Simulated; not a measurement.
# TiCd: stress in a strained cell

TiCd is deformed so: zz strain of +2 %. What stress and forces result, by LAPW, PAW and all-electron datasets made for the crystal?

Computed with an electronic-structure code (DFT PBEsol, scalar-relativistic, unless a step's input says otherwise).

## (1) The starting structure

It takes space group P4/nmm (No. 129, tetragonal). Conventional cell: a = 2.904 Å, b = 2.904 Å, c = 8.954 Å, α = 90.00°, β = 90.00°, γ = 90.00°. Ti (site symmetry 4mm) is surrounded by 8 Ti at 2.82 to 2.90 Å and 4 Cd at 3.12 Å. Cd (site symmetry 4mm) has 8 Cd at 2.90 to 3.10 Å and 4 Ti at 3.12 Å in its first shell of neighbours.

As a file:

```
Ti Cd
1.0
     2.90400    0.00000    0.00000
     0.00000    2.90400    0.00000
     0.00000    0.00000    8.95400
Ti Cd
2 2
Direct
  0.00000 0.50000 0.60800
  0.50000 0.00000 0.39200
  0.00000 0.50000 0.13000
  0.50000 0.00000 0.87000
```

Atoms are numbered in the order of the input: Ti1, Ti2, Cd3, Cd4.

## (2) After the deformation

Space group P4/nmm before, P4/nmm after.

## (3) LAPW, all electrons

input.yaml reads:

```yaml
crystal:
  lattice:
    - [2.904, 0.0, 0.0]
    - [0.0, 2.904, 0.0]
    - [0.0, 0.0, 9.13308]
  atoms:
    - { symbol: Ti, position: [0.0, 0.5, 0.608] }
    - { symbol: Ti, position: [0.5, 0.0, 0.392] }
    - { symbol: Cd, position: [0.0, 0.5, 0.13] }
    - { symbol: Cd, position: [0.5, 0.0, 0.87] }
kpoints:
  mp_grid: { grid: [11, 11, 4] }
  band_path:
    path:
      - [0.0, 0.0, 0.0]
      - [0.0, 0.5, 0.0]
      - [0.5, 0.5, 0.0]
      - [0.0, 0.0, 0.0]
      - [0.0, 0.0, 0.5]
      - [0.0, 0.5, 0.5]
      - [0.5, 0.5, 0.5]
      - [0.0, 0.0, 0.5]
      - [0.0, 0.5, 0.0]
    npoints: 5
scf:
  occupations: { method: fermi_dirac, width: 0.08 }
hamiltonian:
  xc: pbesol
  pseudopotentials: { kind: all_electron, lapw: { basis_error: 0.001 } }
output:
  forces: true
  stress: true
  eigenvalues: true
```

The run is started by

```bash
dft run input.yaml --threads 1 --pin off --max-ram 4096MiB --backend cpu --events-out ev --progress --plain --runs-dir out
```

The program printed, shortened:

```text
LAPW: plane waves up to 7.898 Å⁻¹, error target 1.0e-3 eV per atom; small_component_spin mean_spin; Ti in spheres of 1.424 Å, 12 of its electrons in bands, Dirac shells []; Cd in spheres of 1.452 Å, 20 of its electrons in bands, Dirac shells []
[...]
Pseudopotentials: kind: all_electron
Pseudopotential: Ti, LAPW, valence charge 12, Koelling and Harmon's equation, gaussian nucleus
Pseudopotential: Cd, LAPW, valence charge 20, Koelling and Harmon's equation, gaussian nucleus
Functional definition: PBEsol
[...]
Crystal: 4 atoms, lattice volume = 77.021 Å³
Basis set: ecut = 237.6306165923346 eV, 651 PW (Γ), exchange–correlation at level 2
Bands: 39, of which v1, the nominal top of the filled ones, is band 32 counted from 1 (31 counted from 0)
Symmetry: 16 space group operations
Space group: P4/nmm (ITA 129), of the structure as read, at distance tolerance 4.3e-5 Å
k-points: 63 of 484
[...]
SCF iter   1: F=—  HF=-350749.587876 eV  |F-HF|=—  |Δ(HF+E_count)|=         —  Δρ=5.59e-2  dr2=3.95e1  ethr=6.18e-2  ⟨swp⟩=2.0  Hψ=15674  notcnv=0
[...]
the basis was enlarged: its passes take 410.0 KiB over the memory plan, 1 of 1 planned eigensolver slots
[...]
SCF iter  12: F=-350745.579476 eV  HF=-350745.579476 eV  |F-HF|=1.92e-8  |Δ(HF+E_count)|=   4.55e-8  Δρ=4.07e-6  dr2=2.45e-8  ethr=5.40e-10  ⟨swp⟩=2.0  Hψ=7334  notcnv=0
[...]
NSCF: frozen V_eff on 41 k-points
SCF converged after 12 iterations
Free energy (F): -350745.579476 eV
[...]
E sigma→0 (E₀):  -350745.549773 eV
Entropy (-TS):   -0.059405 eV (-14.851 meV/atom)
Fermi energy:    14.889886 eV
[...]
--- Forces (eV/Å), atoms counted from 1 ---
  atom   1  Ti     0.00000000     0.00000000    -0.00168168
  atom   2  Ti    -0.00000000     0.00000000     0.00168168
  atom   3  Cd    -0.00000000     0.00000000     0.26205508
  atom   4  Cd     0.00000000     0.00000000    -0.26205508
[...]
--- Stress (GPa, compression-positive) ---
       -4.552971      -0.000000       0.000000
       -0.000000      -4.552971      -0.000000
        0.000000      -0.000000      -5.482332
  P = ⅓ Tr σ = -4.8628 GPa (-48.628 kbar)
--- Band table (eV; the first three rows and the last of 63) ---
[...]
```

It took 70 s on 1 thread of Arm Neoverse V1, shared host; peak memory 0.59 GiB.

In short: pressure -4.86 GPa; no gap; largest force 0.262 eV/Å.

## (4) PAW on the default files

input.yaml reads:

```yaml
crystal:
  lattice:
    - [2.904, 0.0, 0.0]
    - [0.0, 2.904, 0.0]
    - [0.0, 0.0, 9.13308]
  atoms:
    - { symbol: Ti, position: [0.0, 0.5, 0.608] }
    - { symbol: Ti, position: [0.5, 0.0, 0.392] }
    - { symbol: Cd, position: [0.0, 0.5, 0.13] }
    - { symbol: Cd, position: [0.5, 0.0, 0.87] }
kpoints:
  mp_grid: { grid: [11, 11, 4] }
scf:
  occupations: { method: fermi_dirac, width: 0.08 }
hamiltonian:
  xc: pbesol
  pseudopotentials: { kind: paw }
output:
  forces: true
  stress: true
  eigenvalues: true
  efg: { contact_densities: true }
```

The run is started by

```bash
dft run input.yaml --threads 1 --pin off --max-ram 4096MiB --backend cpu --events-out ev --progress --plain --runs-dir out
```

The program printed:

```text
Cd: output.efg is read without spin–orbit coupling, which moves field gradients at and beside such atoms by some per cent and up to a factor of two; PAW files take it under magnetization.noncollinear and magnetization.spin_orbit
Engine: dft
Pseudopotentials: kind: paw
Pseudopotential: Ti, paw, valence charge 12, recommended cutoff 420 eV (normal)
Pseudopotential: Cd, paw, valence charge 20, recommended cutoff 420 eV (normal)
Functional definition: PBEsol
  exchange = pbesol_x
  correlation = pbesol_c
Crystal: 4 atoms, lattice volume = 77.021 Å³
Basis set: ecut = 420 eV, 1483 PW (Γ), exchange–correlation on 40×40×128 points (8 copies of the dense FFT grid, shifted against one another)
Bands: 39, of which v1, the nominal top of the filled ones, is band 32 counted from 1 (31 counted from 0)
Symmetry: 16 space group operations
Space group: P4/nmm (ITA 129), of the structure as read, at distance tolerance 4.3e-5 Å
k-points: 63 of 484
Non-local potential: Ti, projectors of the file, l = 0: 3, l = 1: 2, l = 2: 3, l = 3: 1
Non-local potential: Cd, projectors of the file, l = 0: 3, l = 1: 2, l = 2: 2, l = 3: 1
PAW form: soft (Blöchl's): semilocal exchange-correlation on the pseudo side does not see the compensation charge
PAW frozen core: Ti, regenerated for the run's functional, and the local potential with it (the file was generated under x = pbe(κ = 0.804, μ = 0.2195149727645171), c = pbe(β = 0.06672455060314922))
PAW frozen core: Cd, regenerated for the run's functional, and the local potential with it (the file was generated under x = pbe(κ = 0.804, μ = 0.2195149727645171), c = pbe(β = 0.06672455060314922))
PAW one-centre angular grid: Ti, 590 points (default); XC on 64 Gauss nodes
PAW one-centre angular grid: Cd, 590 points (default); XC on 64 Gauss nodes
Initial density: superposition of atomic densities (neutral atoms: chi_scale 0, normalization atom), corrected by the library's trained network
Initial wavefunctions: pseudopotential atomic-orbital guess
Functional: x = pbesol(κ = 0.804, μ = 0.12345679012345678), c = pbesol(β = 0.046)
SCF iter   1: F=—  HF=-21316.229738 eV  |F-HF|=—  |Δ(HF+E_count)|=         —  Δρ=8.06e-3  dr2=5.21e-2  ethr=1.77e-3  ⟨swp⟩=4.8  Hψ=7668  notcnv=0
preconditioner: auto → Kerker (q_TF=auto, 2.645 Å⁻¹)  [metal: Δε(μ)=0.030 eV  Ē_g=7.919 eV  σ=0.080 eV  W_gap=0.09  n_scr=26 (ndim 8)  ℏωp=23.9 eV  f_vac=0.000  D(μ)=2.74/eV (n_scr^D=18)]
SCF iter   2: F=—  HF=-21316.220002 eV  |F-HF|=—  |Δ(HF+E_count)|=   9.74e-3  Δρ=3.38e-3  dr2=1.29e-2  ethr=8.14e-5  ⟨swp⟩=2.2  Hψ=4359  notcnv=0
SCF iter   3: F=—  HF=-21316.217948 eV  |F-HF|=—  |Δ(HF+E_count)|=   2.05e-3  Δρ=9.27e-4  dr2=1.28e-3  ethr=2.01e-5  ⟨swp⟩=2.1  Hψ=3402  notcnv=0
SCF iter   4: F=—  HF=-21316.217769 eV  |F-HF|=—  |Δ(HF+E_count)|=   1.79e-4  Δρ=2.07e-4  dr2=6.92e-5  ethr=1.99e-6  ⟨swp⟩=2.0  Hψ=2905  notcnv=0
SCF iter   5: F=—  HF=-21316.217687 eV  |F-HF|=—  |Δ(HF+E_count)|=   8.15e-5  Δρ=5.54e-5  dr2=1.96e-6  ethr=1.08e-7  ⟨swp⟩=2.0  Hψ=2778  notcnv=0
SCF iter   6: F=—  HF=-21316.217687 eV  |F-HF|=—  |Δ(HF+E_count)|=   1.56e-7  Δρ=1.26e-5  dr2=2.09e-7  ethr=3.06e-9  ⟨swp⟩=2.4  Hψ=3761  notcnv=0
SCF iter   7: F=-21316.217687 eV  HF=-21316.217687 eV  |F-HF|=4.49e-9  |Δ(HF+E_count)|=   1.20e-8  Δρ=2.31e-6  dr2=7.15e-9  ethr=1.56e-10  ⟨swp⟩=3.4  Hψ=7003  notcnv=0
SCF 1 converged in 7 iterations: F = -21316.217687 eV  dr2 = 7.15e-9
SCF converged after 7 iterations
Free energy (F): -21316.217687 eV
Harris-Foulkes:  -21316.217687 eV  (|F-HF|=4.49e-9)
Internal energy: -21316.158259 eV  (E = F + TS)
E sigma→0 (E₀):  -21316.187973 eV
Entropy (-TS):   -0.059428 eV (-14.857 meV/atom)
Fermi energy:    14.066767 eV
--- Per-component energies (eV) ---
  E_band       = -1102.111830
  E_kinetic    = 1551.383935
  E_local      = -8122.772673  (includes V_loc(G=0)·N_el)
  E_nonlocal   = 88.534766
  E_hartree    = 3740.083640
  E_xc         = -545.011215
  E_vxc        = -686.040976  (∫ρ·V_xc dr)
  E_paw        = -10068.430103  (= ΣΔE_a)
  E_vpaw       = -1413.379480  (= ΣTr[D̂ρ^β])
  E_aug_tail   = 0.000236  (compensation charges beyond the density's cutoff)
  E_ewald      = -7960.909535
  E_core_change = 0.962688  (= ΣΔE_core)
  E_smearing   = -0.059428  (= −TS)
  E_closure    = -0.000000  (closes the sum)
  Σ components = -21316.217687   (vs F -21316.217687, Δ=0.00e0)
--- Forces (eV/Å), atoms counted from 1 ---
  atom   1  Ti     0.00000000     0.00000000    -0.00262819
  atom   2  Ti    -0.00000000     0.00000000     0.00262819
  atom   3  Cd    -0.00000000     0.00000000     0.26158540
  atom   4  Cd     0.00000000     0.00000000    -0.26158540
  max |Σ_I F_I| component: 0.00e0 eV/Å
--- Stress (GPa, compression-positive) ---
       -4.539407      -0.000000      -0.000000
       -0.000000      -4.539407      -0.000000
       -0.000000      -0.000000      -5.471514
  P = ⅓ Tr σ = -4.8501 GPa (-48.501 kbar)
--- PAW observables at the nuclei: V_zz in 10²¹ V/m², potentials from the cell's mean, atoms counted from 1 ---
  atom   1  Ti V_zz =    -0.182773   η = 0.0000   by run symmetry: allowed
            electrostatic potential = -2531.924720 V   contact ρ = 56643.164067 e/Å³
  atom   2  Ti V_zz =    -0.182773   η = 0.0000   by run symmetry: allowed
            electrostatic potential = -2531.924720 V   contact ρ = 56643.164067 e/Å³
  atom   3  Cd V_zz =    -4.335228   η = 0.0000   by run symmetry: allowed
            electrostatic potential = -7709.562289 V   contact ρ = 1034417.621288 e/Å³
  atom   4  Cd V_zz =    -4.335228   η = 0.0000   by run symmetry: allowed
            electrostatic potential = -7709.562289 V   contact ρ = 1034417.621288 e/Å³
--- Band table (eV; the first three rows and the last of 63) ---
  k-point 0: bands = ["-88.6831", "-88.6814", "-49.7466", "-49.7466", "-49.7410", "-49.7410", "-49.7401", "-49.7206", "-42.6524", "-42.5500", "-19.1194", "-18.8462", "-18.8462", "-18.7654", "-18.6983", "-18.6983", "4.2372", "4.4879", "4.5236", "4.9535", "5.4475", "5.4475", "5.7295", "5.8720", "5.8736", "5.8736", "5.9793", "8.2644", "9.1812", "12.1097", "12.6386", "13.5941", "14.0744", "15.2826", "15.2826", "16.0066", "16.5214", "16.8197", "16.8197"]
  k-point 1: bands = ["-88.6831", "-88.6814", "-49.7466", "-49.7466", "-49.7410", "-49.7410", "-49.7401", "-49.7206", "-42.6524", "-42.5500", "-19.1194", "-18.8462", "-18.8462", "-18.7654", "-18.6983", "-18.6983", "4.2373", "4.4878", "4.5243", "4.9532", "5.4475", "5.4475", "5.7760", "5.8720", "5.8735", "5.8735", "5.9793", "7.8467", "9.8621", "11.8527", "12.6389", "13.3231", "14.0740", "15.2867", "15.2867", "15.9569", "16.5214", "16.8106", "16.8106"]
  k-point 2: bands = ["-88.6831", "-88.6814", "-49.7466", "-49.7466", "-49.7410", "-49.7410", "-49.7401", "-49.7206", "-42.6524", "-42.5500", "-19.1194", "-18.8462", "-18.8462", "-18.7654", "-18.6983", "-18.6983", "4.2373", "4.4877", "4.5249", "4.9528", "5.4476", "5.4476", "5.8287", "5.8720", "5.8734", "5.8734", "5.9793", "7.5802", "10.7560", "11.1812", "12.6392", "13.1259", "14.0736", "15.2909", "15.2909", "15.9281", "16.5215", "16.8015", "16.8015"]
  k-point 62: bands = ["-88.6762", "-88.6762", "-49.7926", "-49.7925", "-49.7845", "-49.7843", "-49.7226", "-49.7222", "-42.5208", "-42.5187", "-19.2021", "-19.2011", "-18.9750", "-18.9621", "-18.8643", "-18.8510", "4.4844", "4.4854", "4.6633", "4.6665", "5.4273", "5.4442", "5.7555", "5.7568", "6.3004", "6.3150", "11.9859", "12.0303", "12.9015", "12.9506", "13.4310", "14.0234", "16.0485", "16.0837", "16.3023", "16.4953", "16.5232", "16.9651", "17.5819"]
```

It took 11 s on 1 thread of Arm Neoverse V1, shared host; peak memory 0.47 GiB.

Read from it: pressure -4.85 GPa; no gap; largest force 0.262 eV/Å; Vzz Ti1 -0.18 (η = 0.00), Cd3 -4.34 (η = 0.00) (10²¹ V/m²).

(Part 1 of 2 ends here.)
